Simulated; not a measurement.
**BSe: one candidate of a structure search**

Aim: relax a trial structure of BSe and see where it ends.

Method: DFT PBE, scalar-relativistic, plane waves, PAW.

## 1. The structure to begin with

It takes space group P4/nmm (No. 129, tetragonal). The conventional cell has a = 3.628 Å, b = 3.628 Å, c = 5.320 Å, α = 90.00°, β = 90.00°, γ = 90.00°. B (site symmetry -4m2) is surrounded by 4 Se at 2.19 Å. Around Se (site symmetry 4mm) lie 4 B at 2.19 Å.

As a file:

```cif
data_structure
_symmetry_space_group_name_H-M 'P4/nmm:1'
_symmetry_Int_Tables_number 129
_cell_length_a 3.6276
_cell_length_b 3.6276
_cell_length_c 5.3199
_cell_angle_alpha 90.000
_cell_angle_beta 90.000
_cell_angle_gamma 90.000
_cell_volume 70.01
loop_
_atom_site_label
_atom_site_type_symbol
_atom_site_symmetry_multiplicity
_atom_site_Wyckoff_symbol
_atom_site_fract_x
_atom_site_fract_y
_atom_site_fract_z
_atom_site_occupancy
B1 B 2 a 0.50000 0.50000 0.00000 1
Se1 Se 2 c 0.50000 0.00000 0.23210 1
```

A structure generator made this guess: species swapped into a database cell of FeS (P4/nmm, No. 129), with B on the Fe sites and Se on the S sites. The dimensions are guesses.

## 2. The guess as it stands, on a coarse mesh

input.yaml reads:

```yaml
crystal:
  lattice:
    - [3.62763743, 0.0, 0.0]
    - [0.0, 3.62763743, 0.0]
    - [0.0, 0.0, 5.31992434]
  atoms:
    - { symbol: B, position: [0.5, 0.5, 0.0] }
    - { symbol: B, position: [0.0, 0.0, 0.0] }
    - { symbol: Se, position: [0.5, 0.0, 0.232105] }
    - { symbol: Se, position: [0.0, 0.5, 0.767895] }
basis:
  ecutwfc: 420
kpoints:
  mp_grid: { grid: [6, 6, 4] }
hamiltonian:
  xc: pbe
scf:
  occupations: { method: gaussian, width: 0.1 }
  lower_state_search: "off"
output:
  forces: true
  stress: true
  eigenvalues: true
```

The run is started by

```bash
$ dft run input.yaml --threads 1 --pin off --max-ram 2560MiB --backend cpu --events-out ev --progress --plain --runs-dir out
```

Log, shortened:

```text
Warning: RAYON_NUM_THREADS=1 ignored (pool sized by the plan → 1); use --threads N
[...]
Pseudopotentials: kind: paw
Pseudopotential: B, paw, valence charge 3, recommended cutoff 420 eV (normal), B.paw
Pseudopotential: Se, paw, valence charge 16, recommended cutoff 420 eV (normal), Se.paw
Functional definition: PBE
[...]
Crystal: 4 atoms, lattice volume = 70.009 Å³
Basis set: ecut = 420 eV, 1385 PW (Γ), exchange–correlation on 50×50×72 points (8 copies of the dense FFT grid, shifted against one another)
Bands: 23, of which v1, the nominal top of the filled ones, is band 19 counted from 1 (18 counted from 0)
Symmetry: 16 space group operations
Space group: P4/nmm (ITA 129), of the structure as read, at distance tolerance 4.1e-5 Å
[...]
SCF converged after 7 iterations
Free energy (F): -11246.512639 eV
[...]
E sigma→0 (E₀):  -11246.506445 eV
Entropy (-TS):   -0.012388 eV (-3.097 meV/atom)
Fermi energy:    9.474267 eV
[...]
--- Forces (eV/Å), atoms counted from 1 ---
  atom   1  B     -0.00000000     0.00000000     0.00000000
  atom   2  B     -0.00000000     0.00000000     0.00000000
  atom   3  Se    -0.00000000     0.00000000    -1.93817024
  atom   4  Se    -0.00000000     0.00000000     1.93817024
[...]
--- Stress (GPa, compression-positive) ---
        6.720518       0.000000       0.000000
        0.000000       6.720518       0.000000
        0.000000       0.000000      -9.641330
  P = ⅓ Tr σ = 1.2666 GPa (12.666 kbar)
--- Band table (eV; the first three rows and the last of 30) ---
[... band rows left out ...]
[...]
```

Run time: 2.6 s. Hardware: 1 thread of Arm Neoverse V2, shared host; peak memory 0.33 GiB.

The probe gives pressure 1.3 GPa, largest force 1.94 eV/Å, gap on this mesh none (metal). A cheap, loose relaxation comes first.

## 3. Coarse relaxation

input.yaml: that of step 2 with these lines changed.

```diff
@@ -23 +23,6 @@
   eigenvalues: true
+relax:
+  adjacent_minimum: "off"
+  f_tol: 0.04
+  max_steps: 70
+  cell: { stress_tol: 0.4 }
```

The run is started by

```bash
$ dft run input.yaml --threads 1 --pin off --max-ram 2560MiB --backend cpu --events-out ev --progress --plain --runs-dir out
```

Log:

```text
Warning: RAYON_NUM_THREADS=1 ignored (pool sized by the plan → 1); use --threads N
Engine: dft, aarch64-unknown-linux-gnu
Pseudopotentials: kind: paw
Pseudopotential: B, paw, valence charge 3, recommended cutoff 420 eV (normal), B.paw
Pseudopotential: Se, paw, valence charge 16, recommended cutoff 420 eV (normal), Se.paw
Functional definition: PBE
  parameter kappa = 0.804
  parameter beta = 0.06672455060314922
  exchange = pbe_x(kappa = kappa, mu = beta*pi^2/3)
  correlation = pbe_c(beta = beta)
Crystal: 4 atoms, lattice volume = 70.009 Å³
Basis set: ecut = 420 eV, 1385 PW (Γ), exchange–correlation on 50×50×72 points (8 copies of the dense FFT grid, shifted against one another)
Bands: 23, of which v1, the nominal top of the filled ones, is band 19 counted from 1 (18 counted from 0)
Symmetry: 16 space group operations
Space group: P4/nmm (ITA 129), of the structure as read, at distance tolerance 4.1e-5 Å
k-points: 30 of 144
Non-local potential: B, projectors of the file, l = 0: 2, l = 1: 2, l = 2: 1
Non-local potential: Se, projectors of the file, l = 0: 2, l = 1: 2, l = 2: 3, l = 3: 1
PAW form: soft (Blöchl's): semilocal exchange-correlation on the pseudo side does not see the compensation charge
PAW one-centre angular grid: B, 110 points (default); XC on 64 Gauss nodes
PAW one-centre angular grid: Se, 590 points (default); XC on 64 Gauss nodes
Initial density: superposition of atomic densities (neutral atoms: chi_scale 0, normalization atom), corrected by the library's trained network
Initial wavefunctions: pseudopotential atomic-orbital guess
Functional: x = pbe(κ = 0.804, μ = 0.2195149727645171), c = pbe(β = 0.06672455060314922)
SCF iter   1: F=—  HF=-11246.517361 eV  |F-HF|=—  |Δ(HF+E_count)|=         —  Δρ=5.23e-3  dr2=2.68e-2  ethr=1.77e-3  ⟨swp⟩=5.1  Hψ=2883  notcnv=0
preconditioner: auto → LDOS  [metal: Δε(μ)=0.047 eV  Ē_g=9.881 eV  σ=0.100 eV  W_gap=0.26  n_scr=20 (ndim 8)  ℏωp=18.8 eV  f_vac=0.057  D(μ)=2.47/eV (n_scr^D=20)  β→1.0]
SCF iter   2: F=—  HF=-11246.512396 eV  |F-HF|=—  |Δ(HF+E_count)|=   4.97e-3  Δρ=1.36e-3  dr2=1.05e-3  ethr=7.06e-5  ⟨swp⟩=2.3  Hψ=1168  notcnv=0  defer=5
SCF iter   3: F=—  HF=-11246.512772 eV  |F-HF|=—  |Δ(HF+E_count)|=   3.76e-4  Δρ=6.49e-4  dr2=7.35e-4  ethr=2.77e-6  ⟨swp⟩=2.0  Hψ=1265  notcnv=0  defer=5
SCF iter   4: F=—  HF=-11246.512613 eV  |F-HF|=—  |Δ(HF+E_count)|=   1.59e-4  Δρ=1.72e-4  dr2=2.00e-5  ethr=1.94e-6  ⟨swp⟩=3.0  Hψ=1296  notcnv=0  defer=5
SCF iter   5: F=—  HF=-11246.512638 eV  |F-HF|=—  |Δ(HF+E_count)|=   2.51e-5  Δρ=2.72e-5  dr2=7.42e-7  ethr=5.25e-8  ⟨swp⟩=2.0  Hψ=1262  notcnv=0  defer=5
SCF iter   6: F=—  HF=-11246.512639 eV  |F-HF|=—  |Δ(HF+E_count)|=   6.54e-7  Δρ=9.12e-6  dr2=1.31e-7  ethr=2.63e-10  ⟨swp⟩=6.1  Hψ=3216  notcnv=0
SCF iter   7: F=-11246.512639 eV  HF=-11246.512639 eV  |F-HF|=1.95e-8  |Δ(HF+E_count)|=   5.47e-8  Δρ=3.71e-6  dr2=9.56e-9  ethr=2.63e-10  ⟨swp⟩=4.2  Hψ=2577  notcnv=0
SCF 1 converged in 7 iterations: F = -11246.512639 eV  dr2 = 9.56e-9
relax step   1: F+E_penalty+E_count = -11246.51263899 eV  Δ(F+E_penalty+E_count) = +0.000e0 eV  max|allowed force component| = 1.938e0 eV/Å  Δτ_max = 0.0000 Å  P = +1.267 GPa  Ω = 70.009 Å³  (7 SCF iters, dr2 threshold 1.00e-7 eV, accepted)
Crystal: 4 atoms, lattice volume = 75.917 Å³
Basis set: ecut = 420 eV, 1473 PW (Γ), exchange–correlation on 50×50×72 points (8 copies of the dense FFT grid, shifted against one another)
Initial density: handed on by an earlier stage of this run
Initial wavefunctions: those handed on with the density
iter 1 solved again at ethr=3.46e-4 eV; its pass at ethr=3.10e-3 eV (dr2=1.31e-1 eV) is discarded
SCF iter   1: F=—  HF=-11247.151517 eV  |F-HF|=—  |Δ(HF+E_count)|=         —  Δρ=1.23e-2  dr2=1.32e-1  ethr=3.46e-4  ⟨swp⟩=1.1  Hψ=4618  notcnv=0
preconditioner: auto → LDOS  [metal: Δε(μ)=0.041 eV  Ē_g=9.941 eV  σ=0.100 eV  W_gap=0.23  n_scr=20 (ndim 8)  ℏωp=18.1 eV  f_vac=0.173  D(μ)=2.49/eV (n_scr^D=20)  β→1.0]
SCF iter   2: F=—  HF=-11247.132042 eV  |F-HF|=—  |Δ(HF+E_count)|=   1.95e-2  Δρ=5.50e-3  dr2=4.13e-2  ethr=3.46e-4  ⟨swp⟩=3.5  Hψ=1326  notcnv=0
SCF iter   3: F=—  HF=-11247.121061 eV  |F-HF|=—  |Δ(HF+E_count)|=   1.10e-2  Δρ=1.46e-3  dr2=3.55e-3  ethr=1.09e-4  ⟨swp⟩=2.9  Hψ=1543  notcnv=0  defer=4
SCF iter   4: F=—  HF=-11247.120403 eV  |F-HF|=—  |Δ(HF+E_count)|=   6.58e-4  Δρ=3.58e-4  dr2=1.89e-4  ethr=9.35e-6  ⟨swp⟩=2.1  Hψ=931  notcnv=0  defer=4
SCF iter   5: F=—  HF=-11247.120385 eV  |F-HF|=—  |Δ(HF+E_count)|=   1.81e-5  Δρ=6.86e-5  dr2=5.99e-6  ethr=4.98e-7  ⟨swp⟩=2.0  Hψ=889  notcnv=0  defer=4
SCF iter   6: F=—  HF=-11247.120386 eV  |F-HF|=—  |Δ(HF+E_count)|=   4.57e-7  Δρ=1.88e-5  dr2=3.32e-7  ethr=1.05e-9  ⟨swp⟩=6.5  Hψ=4221  notcnv=0
SCF iter   7: F=-11247.120386 eV  HF=-11247.120386 eV  |F-HF|=4.28e-8  |Δ(HF+E_count)|=   3.13e-7  Δρ=7.70e-6  dr2=4.06e-8  ethr=8.74e-10  ⟨swp⟩=5.5  Hψ=3193  notcnv=0
the search or the solves at the SCF's close seem to have found levels that the self-consistency loop had missed (the run counts 1). By its estimate they hold under 1e-12 electrons; where the run keeps them, the occupations were computed again with them
SCF 2 converged in 7 iterations: F = -11247.120386 eV  dr2 = 4.06e-8
relax step   2: F+E_penalty+E_count = -11247.12038558 eV  Δ(F+E_penalty+E_count) = -6.077e-1 eV  max|allowed force component| = 2.689e-1 eV/Å  Δτ_max = 0.1729 Å  P = +1.647 GPa  Ω = 75.917 Å³  energy of the carried Pulay correction = -2.059e-3 eV  (7 SCF iters, dr2 threshold 4.00e-7 eV, accepted)
Crystal: 4 atoms, lattice volume = 79.607 Å³
Basis set: ecut = 420 eV, 1545 PW (Γ), exchange–correlation on 50×50×72 points (8 copies of the dense FFT grid, shifted against one another)
iter 1 solved again at ethr=6.35e-5 eV; its pass at ethr=3.10e-3 eV (dr2=2.41e-2 eV) is discarded
SCF iter   1: F=—  HF=-11247.180018 eV  |F-HF|=—  |Δ(HF+E_count)|=         —  Δρ=4.76e-3  dr2=2.48e-2  ethr=6.35e-5  ⟨swp⟩=2.0  Hψ=4357  notcnv=0
preconditioner: auto → LDOS  [insulator: Δε(μ)=0.300 eV  Ē_g=9.836 eV  σ=0.100 eV  W_gap=0.77  n_scr=20 (ndim 8)  ℏωp=17.7 eV  f_vac=0.204  D(μ)=1.23/eV (n_scr^D=6)  ε∞_Penn≈4.2  β→1.0]
SCF iter   2: F=—  HF=-11247.177751 eV  |F-HF|=—  |Δ(HF+E_count)|=   2.27e-3  Δρ=2.27e-3  dr2=1.09e-2  ethr=6.35e-5  ⟨swp⟩=2.0  Hψ=1043  notcnv=0
SCF iter   3: F=—  HF=-11247.174680 eV  |F-HF|=—  |Δ(HF+E_count)|=   3.07e-3  Δρ=5.62e-4  dr2=5.59e-4  ethr=2.86e-5  ⟨swp⟩=2.1  Hψ=1039  notcnv=0
SCF iter   4: F=—  HF=-11247.174559 eV  |F-HF|=—  |Δ(HF+E_count)|=   1.21e-4  Δρ=1.11e-4  dr2=1.68e-5  ethr=1.47e-6  ⟨swp⟩=2.1  Hψ=1035  notcnv=0
SCF iter   5: F=—  HF=-11247.174552 eV  |F-HF|=—  |Δ(HF+E_count)|=   6.77e-6  Δρ=3.10e-5  dr2=7.32e-7  ethr=4.41e-8  ⟨swp⟩=2.0  Hψ=1260  notcnv=0
SCF iter   6: F=-11247.174552 eV  HF=-11247.174552 eV  |F-HF|=4.90e-8  |Δ(HF+E_count)|=   2.19e-7  Δρ=8.91e-6  dr2=4.60e-8  ethr=1.05e-9  ⟨swp⟩=7.1  Hψ=3750  notcnv=0
SCF 3 converged in 6 iterations: F = -11247.174552 eV  dr2 = 4.60e-8
relax step   3: F+E_penalty+E_count = -11247.17455228 eV  Δ(F+E_penalty+E_count) = -5.417e-2 eV  max|allowed force component| = 1.023e-1 eV/Å  Δτ_max = 0.0614 Å  P = +0.371 GPa  Ω = 79.607 Å³  energy of the carried Pulay correction = -3.264e-3 eV  (6 SCF iters, dr2 threshold 4.00e-7 eV, accepted)
Crystal: 4 atoms, lattice volume = 81.808 Å³
Basis set: ecut = 420 eV, 1611 PW (Γ), exchange–correlation on 50×50×72 points (8 copies of the dense FFT grid, shifted against one another)
iter 1 solved again at ethr=2.30e-5 eV; its pass at ethr=3.10e-3 eV (dr2=8.73e-3 eV) is discarded
SCF iter   1: F=—  HF=-11247.179341 eV  |F-HF|=—  |Δ(HF+E_count)|=         —  Δρ=2.64e-3  dr2=8.63e-3  ethr=2.30e-5  ⟨swp⟩=2.0  Hψ=4338  notcnv=0
preconditioner: auto → LDOS  [insulator: Δε(μ)=0.460 eV  Ē_g=9.797 eV  σ=0.100 eV  W_gap=0.79  n_scr=20 (ndim 8)  ℏωp=17.4 eV  f_vac=0.218  D(μ)=1.25/eV (n_scr^D=6)  ε∞_Penn≈4.2  β→1.0]
SCF iter   2: F=—  HF=-11247.178946 eV  |F-HF|=—  |Δ(HF+E_count)|=   3.94e-4  Δρ=1.59e-3  dr2=5.41e-3  ethr=2.27e-5  ⟨swp⟩=3.0  Hψ=1581  notcnv=0
SCF iter   3: F=—  HF=-11247.177303 eV  |F-HF|=—  |Δ(HF+E_count)|=   1.64e-3  Δρ=3.02e-4  dr2=1.19e-4  ethr=1.42e-5  ⟨swp⟩=2.2  Hψ=948  notcnv=0
SCF iter   4: F=—  HF=-11247.177315 eV  |F-HF|=—  |Δ(HF+E_count)|=   1.27e-5  Δρ=5.03e-5  dr2=2.45e-6  ethr=3.14e-7  ⟨swp⟩=2.0  Hψ=1260  notcnv=0
SCF iter   5: F=-11247.177315 eV  HF=-11247.177315 eV  |F-HF|=2.19e-7  |Δ(HF+E_count)|=   1.53e-8  Δρ=1.98e-5  dr2=3.17e-7  ethr=1.05e-9  ⟨swp⟩=7.4  Hψ=3974  notcnv=0
SCF 4 converged in 5 iterations: F = -11247.177315 eV  dr2 = 3.17e-7
relax step   4: F+E_penalty+E_count = -11247.17731506 eV  Δ(F+E_penalty+E_count) = -2.763e-3 eV  max|allowed force component| = 6.724e-2 eV/Å  Δτ_max = 0.0365 Å  P = -0.039 GPa  Ω = 81.808 Å³  energy of the carried Pulay correction = -3.954e-3 eV  (5 SCF iters, dr2 threshold 4.00e-7 eV, accepted)
Crystal: 4 atoms, lattice volume = 81.648 Å³
Basis set: ecut = 420 eV, 1603 PW (Γ), exchange–correlation on 50×50×72 points (8 copies of the dense FFT grid, shifted against one another)
iter 1 solved again at ethr=4.87e-7 eV; its pass at ethr=3.10e-3 eV (dr2=1.85e-4 eV) is discarded
SCF iter   1: F=—  HF=-11247.178440 eV  |F-HF|=—  |Δ(HF+E_count)|=         —  Δρ=4.07e-4  dr2=1.72e-4  ethr=4.87e-7  ⟨swp⟩=2.9  Hψ=4072  notcnv=0
preconditioner: auto → LDOS  [insulator: Δε(μ)=0.447 eV  Ē_g=9.795 eV  σ=0.100 eV  W_gap=0.79  n_scr=20 (ndim 8)  ℏωp=17.4 eV  f_vac=0.213  D(μ)=1.25/eV (n_scr^D=6)  ε∞_Penn≈4.2  β→1.0]
SCF iter   2: F=—  HF=-11247.178446 eV  |F-HF|=—  |Δ(HF+E_count)|=   6.35e-6  Δρ=1.93e-4  dr2=8.24e-5  ethr=4.53e-7  ⟨swp⟩=2.1  Hψ=958  notcnv=0
SCF iter   3: F=—  HF=-11247.178422 eV  |F-HF|=—  |Δ(HF+E_count)|=   2.35e-5  Δρ=4.93e-5  dr2=3.78e-6  ethr=2.17e-7  ⟨swp⟩=2.0  Hψ=906  notcnv=0
SCF iter   4: F=-11247.178422 eV  HF=-11247.178422 eV  |F-HF|=3.31e-8  |Δ(HF+E_count)|=   6.77e-7  Δρ=9.05e-6  dr2=9.12e-8  ethr=1.05e-9  ⟨swp⟩=4.8  Hψ=3642  notcnv=0
SCF 5 converged in 4 iterations: F = -11247.178422 eV  dr2 = 9.12e-8
relax step   5: F+E_penalty+E_count = -11247.17842174 eV  Δ(F+E_penalty+E_count) = -1.107e-3 eV  max|allowed force component| = 1.479e-2 eV/Å  Δτ_max = 0.0053 Å  P = +0.033 GPa  Ω = 81.648 Å³  energy of the carried Pulay correction = -3.905e-3 eV  (4 SCF iters, dr2 threshold 4.00e-7 eV, accepted)
Basis set: ecut = 420 eV, 1603 PW (Γ), exchange–correlation on 54×54×80 points (8 copies of the dense FFT grid, shifted against one another)
Initial wavefunctions: pseudopotential atomic-orbital guess (no wavefunctions were taken with the density)
iter 1 solved again at ethr=1.29e-7 eV; its pass at ethr=3.10e-3 eV (dr2=4.89e-5 eV) is discarded
SCF iter   1: F=—  HF=-11247.164756 eV  |F-HF|=—  |Δ(HF+E_count)|=         —  Δρ=1.21e-3  dr2=4.36e-5  ethr=1.29e-7  ⟨swp⟩=3.0  Hψ=4778  notcnv=0
preconditioner: auto → LDOS  [insulator: Δε(μ)=0.447 eV  Ē_g=9.796 eV  σ=0.100 eV  W_gap=0.79  n_scr=20 (ndim 8)  ℏωp=17.4 eV  f_vac=0.216  D(μ)=1.25/eV (n_scr^D=6)  ε∞_Penn≈4.2  β→1.0]
SCF iter   2: F=—  HF=-11247.186699 eV  |F-HF|=—  |Δ(HF+E_count)|=   2.19e-2  Δρ=8.08e-5  dr2=2.03e-5  ethr=1.15e-7  ⟨swp⟩=2.0  Hψ=960  notcnv=0
SCF iter   3: F=—  HF=-11247.186677 eV  |F-HF|=—  |Δ(HF+E_count)|=   2.29e-5  Δρ=4.92e-5  dr2=1.77e-6  ethr=5.33e-8  ⟨swp⟩=2.0  Hψ=905  notcnv=0
SCF iter   4: F=—  HF=-11247.186695 eV  |F-HF|=—  |Δ(HF+E_count)|=   1.83e-5  Δρ=8.71e-6  dr2=5.45e-8  ethr=4.67e-9  ⟨swp⟩=2.0  Hψ=955  notcnv=0
SCF iter   5: F=—  HF=-11247.186695 eV  |F-HF|=—  |Δ(HF+E_count)|=   4.65e-7  Δρ=2.11e-6  dr2=4.26e-9  ethr=1.44e-10  ⟨swp⟩=3.0  Hψ=1259  notcnv=0
SCF iter   6: F=-11247.186695 eV  HF=-11247.186695 eV  |F-HF|=7.28e-12  |Δ(HF+E_count)|=   2.00e-8  Δρ=6.86e-7  dr2=4.41e-10  ethr=6.74e-12  ⟨swp⟩=4.2  Hψ=2521  notcnv=0
SCF 6 converged in 6 iterations: F = -11247.186695 eV  dr2 = 4.41e-10
relax step   6: F+E_penalty+E_count = -11247.18669535 eV  Δ(F+E_penalty+E_count) = -8.274e-3 eV  max|allowed force component| = 1.154e-2 eV/Å  Δτ_max = 0.0000 Å  P = +0.136 GPa  Ω = 81.648 Å³  stress off target by 2.71e-1 GPa  SCF on the basis re-selected at this cell (its energy is not comparable with the rows above)  (6 SCF iters)
basis re-selected at this cell: Δ(F+E_penalty+E_count) = -8.274e-3 eV, ΔP = +0.103 GPa vs the last step (what re-selecting the basis moved, of the pressure what is left beyond the Pulay correction that the steps carried, after the strain that the cell walked since its last selection, with what the two solves' SCF thresholds leave and, on support functions, any second-order correction that the steps lacked; it is no measure of the basis error at this ecutwfc). The dense FFT grid was sized anew with the basis: this SCF ran on 27×27×40 points, the steps before it on 25×25×36, so part of this shift can come from that change (see relax.cell in the input reference). This SCF's stress stands 2.71e-1 GPa from its target on what of the cell is left free (relax.cell.stress_tol is 4.00e-1 GPa) and its largest allowed force component is 1.15e-2 eV/Å (relax.f_tol is 4.00e-2 eV/Å): within both
SCF converged after 6 iterations
Free energy (F): -11247.186695 eV
Harris-Foulkes:  -11247.186695 eV  (|F-HF|=7.28e-12)
Internal energy: -11247.180458 eV  (E = F + TS)
E sigma→0 (E₀):  -11247.183577 eV
Entropy (-TS):   -0.006238 eV (-1.559 meV/atom)
Fermi energy:    6.633259 eV
--- Per-component energies (eV) ---
  E_band       = -855.137090
  E_kinetic    = 321.132647
  E_local      = -5886.513606  (includes V_loc(G=0)·N_el)
  E_nonlocal   = -1160.459665
  E_hartree    = 2855.055903
  E_xc         = -268.952881
  E_vxc        = -267.825030  (∫ρ·V_xc dr)
  E_paw        = -3981.974198  (= ΣΔE_a)
  E_vpaw       = 428.418428  (= ΣTr[D̂ρ^β])
  E_aug_tail   = -0.001194  (compensation charges beyond the density's cutoff)
  E_ewald      = -3125.467464
  E_smearing   = -0.006238  (= −TS)
  E_closure    = -0.000000  (closes the sum)
  Σ components = -11247.186695   (vs F -11247.186695, Δ=0.00e0)
--- Forces (eV/Å), atoms counted from 1 ---
  atom   1  B     -0.00000000    -0.00000000    -0.00000000
  atom   2  B      0.00000000     0.00000000     0.00000000
  atom   3  Se    -0.00000000    -0.00000000     0.01153661
  atom   4  Se     0.00000000     0.00000000    -0.01153661
  max |Σ_I F_I| component: 2.22e-16 eV/Å
--- Stress (GPa, compression-positive) ---
        0.068746      -0.000000      -0.000000
       -0.000000       0.068746      -0.000000
       -0.000000      -0.000000       0.270771
  P = ⅓ Tr σ = 0.1361 GPa (1.361 kbar)
--- Band table (eV; the first three rows and the last of 30) ---
  k-point 0: bands = ["-42.3651", "-42.3642", "-42.3631", "-42.3629", "-42.2954", "-42.2954", "-42.2931", "-42.2931", "-42.2671", "-42.2661", "-9.9446", "-7.1413", "-0.1392", "-0.1392", "0.8339", "2.4833", "3.7854", "3.7854", "3.8787", "7.2069", "7.2575", "7.9128", "10.9706"]
  k-point 1: bands = ["-42.3650", "-42.3642", "-42.3631", "-42.3629", "-42.2954", "-42.2954", "-42.2932", "-42.2932", "-42.2671", "-42.2661", "-9.9167", "-7.2075", "-0.1205", "-0.1205", "1.0751", "2.4980", "3.4494", "3.7319", "3.7319", "7.1457", "7.1808", "8.6765", "10.7272"]
  k-point 2: bands = ["-42.3650", "-42.3642", "-42.3631", "-42.3629", "-42.2954", "-42.2954", "-42.2932", "-42.2932", "-42.2671", "-42.2661", "-9.8878", "-7.2741", "-0.1015", "-0.1015", "1.4066", "2.5128", "2.9517", "3.6785", "3.6785", "7.1063", "7.2760", "9.3026", "10.5832"]
  k-point 29: bands = ["-42.3643", "-42.3643", "-42.3627", "-42.3627", "-42.2957", "-42.2957", "-42.2929", "-42.2929", "-42.2663", "-42.2663", "-7.8706", "-7.8706", "-2.9022", "-2.9022", "1.6331", "1.6331", "1.8737", "1.8737", "10.0114", "10.0114", "11.1155", "11.1155", "11.4281"]
--- Relaxed structure (5 steps of the walk, 5 accepted, 1 SCFs on fresh bases) ---
  F+E_penalty+E_count = -11247.18669535 eV   max|allowed force component| = 1.154e-2 eV/Å   (the final SCF, on the basis selected at the relaxed cell)
  cell:  # Å, volume = 81.6485 Å³
    - [3.8878899994125105, 9.747228260584168e-34, 0.0]
    - [9.747228260584168e-34, 3.8878899994125096, 0.0]
    - [0.0, 0.0, 5.4015713542562045]
  atoms:
    - { symbol: B, position: [0.5, 0.5000000000000001, 4.0760059850231323e-20] }
    - { symbol: B, position: [-2.447139083965708e-35, 1.5553850109951537e-37, 4.0760059850231185e-20] }
    - { symbol: Se, position: [0.5, -6.740001714312159e-37, 0.18220989666013904] }
    - { symbol: Se, position: [2.4886160175922457e-35, 0.5000000000000001, 0.8177901033398608] }
```

It took 17 s on 1 thread of Arm Neoverse V2, shared host; peak memory 0.36 GiB.

Relaxation path:

```csv
step,energy from step 1 (eV/cell),largest force component (eV/Å),pressure (GPa),volume (Å³)
1,0.0000,1.9382,1.27,70.01
2,-0.6077,0.2689,1.65,75.92
3,-0.6619,0.1023,0.37,79.61
4,-0.6647,0.0672,-0.04,81.81
5,-0.6658,0.0148,0.03,81.65
6,-0.6741,0.0115,0.14,81.65
```

Step 1 is the start. Step 6 repeats the geometry before it on a plane-wave basis chosen anew for that cell, so its energy need not be comparable with the rows above.

|  | before | after | change |
| --- | --- | --- | --- |
| a (Å) | 3.628 | 3.888 | +7.2 % |
| b (Å) | 3.628 | 3.888 | +7.2 % |
| c (Å) | 5.320 | 5.402 | +1.5 % |
| volume (Å³/atom) | 17.50 | 20.41 | +16.6 % |
| shortest distance (Å) | 2.194 | 2.179 | -0.7 % |
| space group (0.01 Å) | P4/nmm | P4/nmm | same |

The end holds layers, chains or molecules that no bond joins, and this functional has no dispersion term, so the space between them comes out too large.

The run keeps the 16 symmetry operations of the start, so it could not have lowered the symmetry.

(Continued in part 2 of 3.)
